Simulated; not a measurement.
# CoO: how settings move the results, part 2 of 4

This session on CoO sets out to see how the smearing width on a coarse mesh moves the results.

DFT PBEsol, scalar-relativistic, plane waves, PAW. Earlier steps stand in the parts before.

### 4 Smearing width on a coarse mesh: Gaussian 0.05 eV

The input, input.yaml:

```yaml
crystal:
  lattice:
    - [1.6022198417, 0.9250420569, 5.1329417806]
    - [-1.6022198417, 0.9250420569, 5.1329417806]
    - [0.0, -1.8500841138, 5.1329417806]
  atoms:
    - { symbol: Co, position: [0.99948773, 0.99948773, 0.99948773], spin: -2.22 }
    - { symbol: Co, position: [0.49949059, 0.49949059, 0.49949059], spin: 2.22 }
    - { symbol: O, position: [0.37549553, 0.37549553, 0.37549553], spin: -0.17 }
    - { symbol: O, position: [0.8755255, 0.8755255, 0.8755255], spin: 0.17 }
basis:
  ecutwfc: 420
kpoints:
  mp_grid: { grid: [9, 9, 9] }
hamiltonian:
  xc: pbesol
scf:
  occupations: { method: gaussian, width: 0.05 }
output:
  forces: true
  stress: true
  eigenvalues: true
  populations: true
magnetization:
  spin_polarized: true
```

Started as:

```
$ dft run input.yaml --threads 1 --pin off --max-ram 2560MiB --backend cpu --events-out ev --progress --plain --runs-dir out
```

Log:

```text
Warning: RAYON_NUM_THREADS=1 ignored (pool sized by the plan → 1); use --threads N
basis.fft_grid_basis auto: the FFT boxes are laid along the combinations [[1, 0, -1], [0, 1, -1], [0, 0, 1]] of the cell's own vectors, 3.204, 3.204 and 5.456 Å long. The dense box has 24×24×40 points. Along the cell's own vectors, as sized, it would have 40×40×40, 2.78 times as many. Of the 6 symmetry operations that the crystal satisfies within crystal.symmetry.tolerance (time reversal apart; of a slab, those that keep its plane) the dense box along the cell's own vectors carries 6, and the one as laid loses 4 of those. basis.fft_grid_basis: typed keeps the cell's own vectors: state it where this run's energies or levels are differenced outside the engine with another run's, or held beside a run that keeps those vectors.
Engine: dft, x86_64-unknown-linux-gnu
Pseudopotentials: kind: paw
Pseudopotential: Co, paw, valence charge 17, recommended cutoff 420 eV (normal), Co.paw
Pseudopotential: O, paw, valence charge 6, recommended cutoff 420 eV (normal), O.paw
Functional definition: PBEsol
  exchange = pbesol_x
  correlation = pbesol_c
Crystal: 4 atoms, lattice volume = 45.646 Å³
Basis set: ecut = 420 eV, 911 PW (Γ), FFT grids on a1−a3, a2−a3, a3, exchange–correlation on 48×48×80 points (8 copies of the dense FFT grid, shifted against one another)
Bands: 31, of which v1, the nominal top of the filled ones, is band 23 counted from 1 (22 counted from 0)
Symmetry: 6 space group operations
Space group: R3m (ITA 160), of the structure as read, at distance tolerance 3.6e-5 Å
Magnetic group: BNS 160.65 (UNI 1295), of the structure as read, at distance tolerance 3.6e-5 Å
k-points: 85 of 729 (time reversal used)
Non-local potential: Co, projectors of the file, l = 0: 3, l = 1: 2, l = 2: 3, l = 3: 1
Non-local potential: O, projectors of the file, l = 0: 2, l = 1: 2, l = 2: 1
PAW form: soft (Blöchl's): semilocal exchange-correlation on the pseudo side does not see the compensation charge
PAW frozen core: Co, regenerated for the run's functional, and the local potential with it (the file was generated under x = pbe(κ = 0.804, μ = 0.2195149727645171), c = pbe(β = 0.06672455060314922))
PAW frozen core: O, regenerated for the run's functional, and the local potential with it (the file was generated under x = pbe(κ = 0.804, μ = 0.2195149727645171), c = pbe(β = 0.06672455060314922))
PAW one-centre angular grid: Co, 590 points (default); XC on 64 Gauss nodes
PAW one-centre angular grid: O, 110 points (default); XC on 64 Gauss nodes
Initial density: superposition of atomic densities (chi_scale 0.1, normalization cell, long waves kept (reshape's long-wave potential 0.00 eV rms))
Starting moments: Σ|m| = 4.78 μB on 4 of 4 sites
Starting magnetic order: compensated ferrimagnet; no operation exchanges its spin sublattices
Initial wavefunctions: pseudopotential atomic-orbital guess
Functional: x = pbesol(κ = 0.804, μ = 0.12345679012345678), c = pbesol(β = 0.046)
SCF iter   1: F=—  HF=-11302.157687 eV  |F-HF|=—  |Δ(HF+E_count)|=         —  Δρ=1.08e-1 (↑1.08e-1 ↓1.08e-1)  dr2=1.51e1  dr2_m=4.88e-1  M=-0.000 μB ∫|m|=3.605 μB  β_m=0.30  ethr=3.10e-3  ⟨swp⟩=5.6  Hψ=19767  notcnv=0  defer=7
Mixer restart at iter 1: flushing history
preconditioner: auto → Kerker (q_TF=auto, 2.732 Å⁻¹)  [metal: Δε(μ)=0.005 eV  Ē_g=10.467 eV  σ=0.050 eV  W_gap=0.06  n_scr=16 (ndim 8)  ℏωp=30.1 eV  f_vac=0.000  D(μ)=5.38/eV (n_scr^D=72)]
spin=Collinear: Kerker preconditioning applied to the charge; magnetization (m = ρ↑ − ρ↓) channel mixes plain (no charge-response kernel on spin).
SCF iter   2: F=—  HF=-11302.548143 eV  |F-HF|=—  |Δ(HF+E_count)|=   3.90e-1  Δρ=4.45e-2 (↑4.45e-2 ↓4.44e-2)  dr2=2.92e0  dr2_m=1.22e-1  M=0.000 μB ∫|m|=3.850 μB  β_m=0.39  ethr=3.10e-3  ⟨swp⟩=3.0  Hψ=12263  notcnv=0  defer=469
SCF iter   3: F=—  HF=-11303.822596 eV  |F-HF|=—  |Δ(HF+E_count)|=    1.27e0  Δρ=2.49e-2 (↑2.49e-2 ↓2.49e-2)  dr2=4.22e-1  dr2_m=1.15e-1  M=0.001 μB ∫|m|=4.310 μB  β_m=0.59  ethr=3.10e-3  ⟨swp⟩=2.2  Hψ=8485  notcnv=0  defer=466
SCF iter   4: F=—  HF=-11304.709669 eV  |F-HF|=—  |Δ(HF+E_count)|=   8.87e-1  Δρ=2.44e-2 (↑2.43e-2 ↓2.44e-2)  dr2=2.45e-1  dr2_m=1.63e-1  M=0.000 μB ∫|m|=4.592 μB  β_m=0.57  ethr=9.17e-4  ⟨swp⟩=3.0  Hψ=9345  notcnv=0  defer=472
SCF iter   5: F=—  HF=-11305.114803 eV  |F-HF|=—  |Δ(HF+E_count)|=   4.05e-1  Δρ=9.17e-3 (↑9.17e-3 ↓9.13e-3)  dr2=4.08e-2  dr2_m=2.25e-2  M=0.000 μB ∫|m|=4.759 μB  β_m=0.85  ethr=5.32e-4  ⟨swp⟩=2.4  Hψ=8780  notcnv=0  defer=472
SCF iter   6: F=—  HF=-11305.172043 eV  |F-HF|=—  |Δ(HF+E_count)|=   5.72e-2  Δρ=4.93e-3 (↑4.93e-3 ↓4.80e-3)  dr2=1.38e-2  dr2_m=4.34e-3  M=0.000 μB ∫|m|=4.872 μB  β_m=0.92  ethr=8.87e-5  ⟨swp⟩=2.0  Hψ=11430  notcnv=0  defer=474
SCF iter   7: F=—  HF=-11305.174366 eV  |F-HF|=—  |Δ(HF+E_count)|=   2.32e-3  Δρ=1.89e-3 (↑1.58e-3 ↓1.89e-3)  dr2=1.89e-3  dr2_m=6.42e-4  M=-0.001 μB ∫|m|=4.857 μB  β_m=0.96  ethr=2.99e-5  ⟨swp⟩=2.0  Hψ=7311  notcnv=0  defer=474
SCF iter   8: F=—  HF=-11305.175413 eV  |F-HF|=—  |Δ(HF+E_count)|=   1.05e-3  Δρ=1.10e-3 (↑1.10e-3 ↓4.65e-4)  dr2=5.24e-4  dr2_m=7.70e-5  M=0.001 μB ∫|m|=4.851 μB  β_m=0.90  ethr=4.12e-6  ⟨swp⟩=2.1  Hψ=8378  notcnv=0  defer=474
SCF iter   9: F=—  HF=-11305.175412 eV  |F-HF|=—  |Δ(HF+E_count)|=   4.02e-7  Δρ=6.48e-4 (↑3.47e-4 ↓6.48e-4)  dr2=2.29e-4  dr2_m=1.63e-5  M=-0.001 μB ∫|m|=4.850 μB  β_m=0.80  ethr=1.14e-6  ⟨swp⟩=2.0  Hψ=9268  notcnv=0  defer=474
SCF iter  10: F=—  HF=-11305.175391 eV  |F-HF|=—  |Δ(HF+E_count)|=   2.10e-5  Δρ=1.35e-4 (↑1.35e-4 ↓6.66e-5)  dr2=1.28e-5  dr2_m=9.74e-7  M=-0.000 μB ∫|m|=4.850 μB  β_m=0.80  ethr=4.97e-7  ⟨swp⟩=2.5  Hψ=7494  notcnv=0  defer=474
SCF iter  11: F=—  HF=-11305.175352 eV  |F-HF|=—  |Δ(HF+E_count)|=   3.95e-5  Δρ=4.87e-5 (↑4.87e-5 ↓3.73e-5)  dr2=1.79e-6  dr2_m=1.64e-7  M=0.000 μB ∫|m|=4.850 μB  β_m=0.78  ethr=2.79e-8  ⟨swp⟩=2.1  Hψ=7391  notcnv=0  defer=474
SCF iter  12: F=—  HF=-11305.175352 eV  |F-HF|=—  |Δ(HF+E_count)|=   1.83e-7  Δρ=9.90e-6 (↑8.32e-6 ↓9.90e-6)  dr2=4.51e-8  dr2_m=1.31e-8  M=0.000 μB ∫|m|=4.850 μB  β_m=0.75  ethr=3.90e-9  ⟨swp⟩=2.1  Hψ=7853  notcnv=0  defer=474
SCF iter  13: F=-11305.175352 eV  HF=-11305.175352 eV  |F-HF|=2.52e-8  |Δ(HF+E_count)|=   4.12e-8  Δρ=7.63e-6 (↑7.63e-6 ↓4.23e-6)  dr2=4.15e-8  dr2_m=5.11e-9  M=0.000 μB ∫|m|=4.850 μB  ethr=9.79e-11  ⟨swp⟩=7.5  Hψ=21717  notcnv=0
SCF 1 converged in 13 iterations: F = -11305.175352 eV  dr2 = 4.15e-8
SCF converged after 13 iterations
Magnetization: 0.0001 μB (23.0000 up, 23.0000 down)
Absolute magnetization: 4.8497 μB (∫|ρ↑−ρ↓|, with the PAW one-centre terms)
Spin contamination: 2.3931 ħ² per cell (⟨S²⟩ above its minimum at these occupations)
Per-site moments (μB) at R_I (Å): [(-2.026097213413961, 0.7874100006093925), (2.0265243058595415, 0.7876185372767301), (-0.15417893801048058, 0.7876185372767301), (0.15411497715176556, 0.7874100006093925)]
Free energy (F): -11305.175352 eV
Harris-Foulkes:  -11305.175352 eV  (|F-HF|=2.52e-8)
Internal energy: -11305.173561 eV  (E = F + TS)
E sigma→0 (E₀):  -11305.174456 eV
Entropy (-TS):   -0.001791 eV (-0.448 meV/atom)
Fermi energy:    11.219788 eV
--- Per-component energies (eV) ---
  E_band       = -739.288243
  E_kinetic    = 1236.587322
  E_local      = -7741.930578  (includes V_loc(G=0)·N_el)
  E_nonlocal   = 1027.128347
  E_hartree    = 3187.505490
  E_xc         = -452.470367
  E_vxc        = -584.465080  (∫ρ·V_xc dr)
  E_paw        = -3275.036514  (= ΣΔE_a)
  E_vpaw       = -1051.616356  (= ΣTr[D̂ρ^β])
  E_aug_tail   = 0.005153  (compensation charges beyond the density's cutoff)
  E_ewald      = -5287.409829
  E_core_change = 0.447414  (= ΣΔE_core)
  E_smearing   = -0.001791  (= −TS)
  E_closure    = -0.000000  (closes the sum)
  Σ components = -11305.175352   (vs F -11305.175352, Δ=0.00e0)
--- Forces (eV/Å), atoms counted from 1 ---
  atom   1  Co    -0.00000000    -0.00000000    -0.12054196
  atom   2  Co    -0.00000000    -0.00000000    -0.12352712
  atom   3  O      0.00000000     0.00000000     0.12523298
  atom   4  O      0.00000000     0.00000000     0.11880074
  max |Σ_I F_I| component: 3.54e-5 eV/Å
--- Stress (GPa, compression-positive) ---
       -9.030502      -0.000000       0.000000
        0.000000      -9.030502       0.000000
        0.000000       0.000000     -10.939893
  P = ⅓ Tr σ = -9.6670 GPa (-96.670 kbar)
--- Band table (eV; the first three rows and the last of 170) ---
  k-point 0 ↑: bands = ["-85.1559", "-82.5787", "-48.7464", "-48.4901", "-48.4901", "-46.2098", "-45.9775", "-45.9775", "-8.9014", "-8.1570", "4.0564", "5.0269", "5.0269", "5.1326", "5.9206", "5.9206", "8.9954", "8.9954", "9.3367", "10.2313", "10.2313", "10.9709", "10.9709", "11.1693", "12.7570", "13.0664", "13.0664", "16.6732", "18.4065", "24.4411", "24.4411"]
  k-point 1 ↑: bands = ["-85.1557", "-82.5785", "-48.7462", "-48.4919", "-48.4905", "-46.2095", "-45.9795", "-45.9779", "-8.8354", "-8.1306", "4.1736", "4.8717", "5.0706", "5.1660", "5.7481", "5.9453", "8.9311", "8.9831", "9.2566", "10.1579", "10.1773", "10.7712", "10.9626", "11.7000", "12.6722", "12.9480", "12.9853", "17.1396", "18.4464", "23.4065", "24.1801"]
  k-point 2 ↑: bands = ["-85.1555", "-82.5782", "-48.7458", "-48.4965", "-48.4917", "-46.2090", "-45.9849", "-45.9793", "-8.6615", "-8.0671", "4.4432", "4.5708", "5.1835", "5.2283", "5.4030", "6.0011", "8.6562", "8.9677", "9.1430", "9.9508", "10.0658", "10.6167", "10.9193", "12.0729", "12.5688", "12.7592", "13.2358", "18.1106", "18.6641", "21.8984", "22.6824"]
  k-point 84 ↓: bands = ["-85.1558", "-82.5783", "-48.7462", "-48.4919", "-48.4906", "-46.2092", "-45.9793", "-45.9777", "-8.6247", "-8.3525", "4.2400", "4.4971", "5.1142", "5.1478", "5.8188", "5.9373", "8.8300", "8.8862", "9.8224", "9.9727", "10.0177", "11.0429", "11.1912", "12.0084", "12.7421", "12.9645", "13.9469", "14.3686", "21.5331", "21.9245", "23.3406"]
--- Löwdin populations: 4 sites ---
  site symbol       q [e]    m [muB]
     0     Co     15.9802    -2.1696
     1     Co     15.9804     2.1699
     2      O      6.8598    -0.2187
     3      O      6.8598     0.2186
  spilling = 0.006951 (of n_electrons = 46.000000)
```

Run time: 80 s. Hardware: 1 thread of Intel Xeon at 2.50GHz (Skylake/Cascade Lake), shared host; peak memory 0.5 GiB.

Result: -2826.2936 eV/atom at zero smearing, pressure -9.67 GPa, largest force 0.125 eV/Å and no gap on the mesh. Site moments in spheres: Co -2.03, Co +2.03, O -0.15, O +0.15 μB; cell moment 0.00 μB.

### 5 Smearing width on a coarse mesh set to Gaussian 0.1 eV

input.yaml: that of step 4 with these lines changed.

```diff
@@ -17,3 +17,3 @@
 scf:
-  occupations: { method: gaussian, width: 0.05 }
+  occupations: { method: gaussian, width: 0.1 }
 output:
```

Started as:

```
$ dft run input.yaml --threads 1 --pin off --max-ram 2560MiB --backend cpu --events-out ev --progress --plain --runs-dir out
```

Log:

```text
Warning: RAYON_NUM_THREADS=1 ignored (pool sized by the plan → 1); use --threads N
basis.fft_grid_basis auto: the FFT boxes are laid along the combinations [[1, 0, -1], [0, 1, -1], [0, 0, 1]] of the cell's own vectors, 3.204, 3.204 and 5.456 Å long. The dense box has 24×24×40 points. Along the cell's own vectors, as sized, it would have 40×40×40, 2.78 times as many. Of the 6 symmetry operations that the crystal satisfies within crystal.symmetry.tolerance (time reversal apart; of a slab, those that keep its plane) the dense box along the cell's own vectors carries 6, and the one as laid loses 4 of those. basis.fft_grid_basis: typed keeps the cell's own vectors: state it where this run's energies or levels are differenced outside the engine with another run's, or held beside a run that keeps those vectors.
[... 7 set-up lines as earlier in the session ...]
Crystal: 4 atoms, lattice volume = 45.646 Å³
Basis set: ecut = 420 eV, 911 PW (Γ), FFT grids on a1−a3, a2−a3, a3, exchange–correlation on 48×48×80 points (8 copies of the dense FFT grid, shifted against one another)
Bands: 31, of which v1, the nominal top of the filled ones, is band 23 counted from 1 (22 counted from 0)
[... 2 set-up lines as earlier in the session ...]
Magnetic group: BNS 160.65 (UNI 1295), of the structure as read, at distance tolerance 3.6e-5 Å
k-points: 85 of 729 (time reversal used)
[... 8 set-up lines as earlier in the session ...]
Starting moments: Σ|m| = 4.78 μB on 4 of 4 sites
Starting magnetic order: compensated ferrimagnet; no operation exchanges its spin sublattices
[... 2 set-up lines as earlier in the session ...]
SCF iter   1: F=—  HF=-11302.169310 eV  |F-HF|=—  |Δ(HF+E_count)|=         —  Δρ=1.08e-1 (↑1.08e-1 ↓1.08e-1)  dr2=1.51e1  dr2_m=4.97e-1  M=0.000 μB ∫|m|=3.595 μB  β_m=0.30  ethr=3.10e-3  ⟨swp⟩=5.2  Hψ=19211  notcnv=0  defer=100
Mixer restart at iter 1: flushing history
preconditioner: auto → Kerker (q_TF=auto, 2.732 Å⁻¹)  [metal: Δε(μ)=0.016 eV  Ē_g=10.472 eV  σ=0.100 eV  W_gap=0.09  n_scr=16 (ndim 8)  ℏωp=30.1 eV  f_vac=0.000  D(μ)=5.45/eV (n_scr^D=84)]
spin=Collinear: Kerker preconditioning applied to the charge; magnetization (m = ρ↑ − ρ↓) channel mixes plain (no charge-response kernel on spin).
SCF iter   2: F=—  HF=-11302.559515 eV  |F-HF|=—  |Δ(HF+E_count)|=   3.90e-1  Δρ=4.42e-2 (↑4.42e-2 ↓4.42e-2)  dr2=2.91e0  dr2_m=1.16e-1  M=0.000 μB ∫|m|=3.862 μB  β_m=0.39  ethr=3.10e-3  ⟨swp⟩=3.0  Hψ=12334  notcnv=0  defer=424
SCF iter   3: F=—  HF=-11303.830437 eV  |F-HF|=—  |Δ(HF+E_count)|=    1.27e0  Δρ=2.39e-2 (↑2.39e-2 ↓2.39e-2)  dr2=4.23e-1  dr2_m=9.45e-2  M=0.001 μB ∫|m|=4.276 μB  β_m=0.59  ethr=3.10e-3  ⟨swp⟩=2.1  Hψ=8462  notcnv=0  defer=422
SCF iter   4: F=—  HF=-11304.757713 eV  |F-HF|=—  |Δ(HF+E_count)|=   9.27e-1  Δρ=2.35e-2 (↑2.35e-2 ↓2.35e-2)  dr2=2.39e-1  dr2_m=1.47e-1  M=0.000 μB ∫|m|=4.569 μB  β_m=0.57  ethr=9.20e-4  ⟨swp⟩=3.0  Hψ=9418  notcnv=0  defer=434
SCF iter   5: F=—  HF=-11305.126139 eV  |F-HF|=—  |Δ(HF+E_count)|=   3.68e-1  Δρ=8.24e-3 (↑8.24e-3 ↓8.20e-3)  dr2=3.69e-2  dr2_m=1.77e-2  M=0.000 μB ∫|m|=4.748 μB  β_m=0.82  ethr=5.19e-4  ⟨swp⟩=2.0  Hψ=8748  notcnv=0  defer=434
SCF iter   6: F=—  HF=-11305.174888 eV  |F-HF|=—  |Δ(HF+E_count)|=   4.87e-2  Δρ=4.34e-3 (↑4.34e-3 ↓4.20e-3)  dr2=1.03e-2  dr2_m=3.54e-3  M=0.000 μB ∫|m|=4.848 μB  β_m=0.91  ethr=8.03e-5  ⟨swp⟩=2.0  Hψ=11434  notcnv=0  defer=466
SCF iter   7: F=—  HF=-11305.177430 eV  |F-HF|=—  |Δ(HF+E_count)|=   2.54e-3  Δρ=1.35e-3 (↑9.47e-4 ↓1.35e-3)  dr2=1.08e-3  dr2_m=1.96e-4  M=-0.001 μB ∫|m|=4.832 μB  β_m=0.95  ethr=2.24e-5  ⟨swp⟩=2.0  Hψ=6925  notcnv=0  defer=466
SCF iter   8: F=—  HF=-11305.178297 eV  |F-HF|=—  |Δ(HF+E_count)|=   8.67e-4  Δρ=1.19e-3 (↑1.19e-3 ↓7.31e-4)  dr2=9.15e-4  dr2_m=3.64e-5  M=0.002 μB ∫|m|=4.827 μB  β_m=0.78  ethr=2.35e-6  ⟨swp⟩=2.0  Hψ=9099  notcnv=0  defer=466
SCF iter   9: F=—  HF=-11305.178222 eV  |F-HF|=—  |Δ(HF+E_count)|=   7.56e-5  Δρ=4.10e-4 (↑2.04e-4 ↓4.10e-4)  dr2=6.67e-5  dr2_m=1.13e-5  M=-0.000 μB ∫|m|=4.826 μB  β_m=0.85  ethr=1.99e-6  ⟨swp⟩=2.7  Hψ=8983  notcnv=0  defer=466
SCF iter  10: F=—  HF=-11305.178191 eV  |F-HF|=—  |Δ(HF+E_count)|=   3.13e-5  Δρ=6.69e-5 (↑6.45e-5 ↓6.69e-5)  dr2=7.36e-6  dr2_m=1.82e-7  M=0.000 μB ∫|m|=4.825 μB  β_m=0.85  ethr=1.45e-7  ⟨swp⟩=2.0  Hψ=8836  notcnv=0  defer=466
SCF iter  11: F=—  HF=-11305.178192 eV  |F-HF|=—  |Δ(HF+E_count)|=   1.70e-6  Δρ=3.60e-5 (↑2.78e-5 ↓3.60e-5)  dr2=1.29e-6  dr2_m=1.88e-8  M=0.000 μB ∫|m|=4.825 μB  β_m=0.85  ethr=1.60e-8  ⟨swp⟩=2.2  Hψ=7942  notcnv=0  defer=466
SCF iter  12: F=—  HF=-11305.178192 eV  |F-HF|=—  |Δ(HF+E_count)|=   7.51e-9  Δρ=1.52e-5 (↑1.41e-5 ↓1.52e-5)  dr2=1.89e-7  dr2_m=1.77e-8  M=0.000 μB ∫|m|=4.825 μB  β_m=0.88  ethr=2.80e-9  ⟨swp⟩=2.5  Hψ=8388  notcnv=0  defer=466
SCF iter  13: F=—  HF=-11305.178192 eV  |F-HF|=—  |Δ(HF+E_count)|=   6.67e-8  Δρ=1.34e-5 (↑1.34e-5 ↓1.23e-5)  dr2=2.14e-7  dr2_m=6.22e-9  M=0.000 μB ∫|m|=4.825 μB  β_m=0.90  ethr=4.12e-10  ⟨swp⟩=2.9  Hψ=9026  notcnv=0  defer=466
SCF iter  14: F=—  HF=-11305.178192 eV  |F-HF|=—  |Δ(HF+E_count)|=   1.89e-8  Δρ=2.50e-6 (↑2.50e-6 ↓1.98e-6)  dr2=3.26e-9  dr2_m=7.99e-10  M=0.000 μB ∫|m|=4.825 μB  β_m=0.95  ethr=4.12e-10  ⟨swp⟩=2.3  Hψ=6949  notcnv=0  defer=466
SCF iter  15: F=-11305.178192 eV  HF=-11305.178192 eV  |F-HF|=1.09e-8  |Δ(HF+E_count)|=   3.16e-9  Δρ=3.30e-6 (↑2.81e-6 ↓3.30e-6)  dr2=1.29e-8  dr2_m=5.47e-10  M=0.000 μB ∫|m|=4.825 μB  ethr=7.09e-12  ⟨swp⟩=7.0  Hψ=21297  notcnv=0
SCF 1 converged in 15 iterations: F = -11305.178192 eV  dr2 = 1.29e-8
SCF converged after 15 iterations
Magnetization: 0.0001 μB (23.0001 up, 22.9999 down)
Absolute magnetization: 4.8255 μB (∫|ρ↑−ρ↓|, with the PAW one-centre terms)
Spin contamination: 2.3648 ħ² per cell (⟨S²⟩ above its minimum at these occupations)
Per-site moments (μB) at R_I (Å): [(-2.0183259959054767, 0.7874100006093925), (2.0187927991623855, 0.7876185372767301), (-0.15136088939199419, 0.7876185372767301), (0.15128946244964897, 0.7874100006093925)]
Free energy (F): -11305.178192 eV
Harris-Foulkes:  -11305.178192 eV  (|F-HF|=1.09e-8)
Internal energy: -11305.170270 eV  (E = F + TS)
E sigma→0 (E₀):  -11305.174231 eV
Entropy (-TS):   -0.007922 eV (-1.981 meV/atom)
Fermi energy:    11.193275 eV
--- Per-component energies (eV) ---
  E_band       = -739.291615
  E_kinetic    = 1236.577054
  E_local      = -7741.912140  (includes V_loc(G=0)·N_el)
  E_nonlocal   = 1027.101466
  E_hartree    = 3187.497984
  E_xc         = -452.464382
  E_vxc        = -584.457883  (∫ρ·V_xc dr)
  E_paw        = -3275.012989  (= ΣΔE_a)
  E_vpaw       = -1051.601424  (= ΣTr[D̂ρ^β])
  E_aug_tail   = 0.005152  (compensation charges beyond the density's cutoff)
  E_ewald      = -5287.409829
  E_core_change = 0.447414  (= ΣΔE_core)
  E_smearing   = -0.007922  (= −TS)
  E_closure    = -0.000000  (closes the sum)
  Σ components = -11305.178192   (vs F -11305.178192, Δ=0.00e0)
--- Forces (eV/Å), atoms counted from 1 ---
  atom   1  Co     0.00000000    -0.00000000    -0.10407951
  atom   2  Co     0.00000000    -0.00000000    -0.10712082
  atom   3  O      0.00000000     0.00000000     0.10891940
  atom   4  O      0.00000000     0.00000000     0.10227508
  max |Σ_I F_I| component: 5.85e-6 eV/Å
--- Stress (GPa, compression-positive) ---
       -9.245502      -0.000000       0.000000
        0.000000      -9.245502       0.000000
        0.000000       0.000000     -10.964909
  P = ⅓ Tr σ = -9.8186 GPa (-98.186 kbar)
--- Band table (eV; the first three rows and the last of 170) ---
  k-point 0 ↑: bands = ["-85.1491", "-82.5827", "-48.7398", "-48.4835", "-48.4835", "-46.2098", "-45.9833", "-45.9833", "-8.9059", "-8.1635", "4.0541", "5.0276", "5.0276", "5.1311", "5.9131", "5.9131", "8.9980", "8.9980", "9.3392", "10.2332", "10.2332", "10.9728", "10.9728", "11.1680", "12.7556", "13.0571", "13.0571", "16.6721", "18.4045", "24.4414", "24.4414"]
  k-point 1 ↑: bands = ["-85.1490", "-82.5825", "-48.7396", "-48.4853", "-48.4839", "-46.2095", "-45.9854", "-45.9838", "-8.8399", "-8.1371", "4.1712", "4.8719", "5.0712", "5.1644", "5.7410", "5.9378", "8.9341", "8.9857", "9.2590", "10.1608", "10.1794", "10.7722", "10.9644", "11.6982", "12.6703", "12.9399", "12.9760", "17.1382", "18.4447", "23.4063", "24.1790"]
  k-point 2 ↑: bands = ["-85.1487", "-82.5822", "-48.7392", "-48.4899", "-48.4851", "-46.2090", "-45.9907", "-45.9851", "-8.6658", "-8.0738", "4.4414", "4.5693", "5.1838", "5.2262", "5.3972", "5.9938", "8.6602", "8.9703", "9.1452", "9.9550", "10.0686", "10.6162", "10.9208", "12.0682", "12.5653", "12.7500", "13.2329", "18.1086", "18.6630", "21.8976", "22.6812"]
  k-point 84 ↓: bands = ["-85.1493", "-82.5821", "-48.7398", "-48.4855", "-48.4842", "-46.2090", "-45.9850", "-45.9834", "-8.6279", "-8.3603", "4.2383", "4.4954", "5.1150", "5.1474", "5.8116", "5.9296", "8.8328", "8.8887", "9.8251", "9.9750", "10.0198", "11.0448", "11.1935", "12.0069", "12.7340", "12.9551", "13.9451", "14.3659", "21.5327", "21.9231", "23.3406"]
--- Löwdin populations: 4 sites ---
  site symbol       q [e]    m [muB]
     0     Co     15.9814    -2.1610
     1     Co     15.9815     2.1613
     2      O      6.8584    -0.2148
     3      O      6.8584     0.2147
  spilling = 0.006962 (of n_electrons = 46.000000)
```

It took 86 s on 1 thread of Intel Xeon at 2.50GHz (Skylake/Cascade Lake), shared host; peak memory 0.5 GiB.

Read-out: -2826.2936 eV/atom at zero smearing, pressure -9.82 GPa, largest force 0.109 eV/Å and no gap on the mesh. Site moments in spheres: Co -2.02, Co +2.02, O -0.15, O +0.15 μB; cell moment 0.00 μB.

(Part 2 of 4 ends here.)
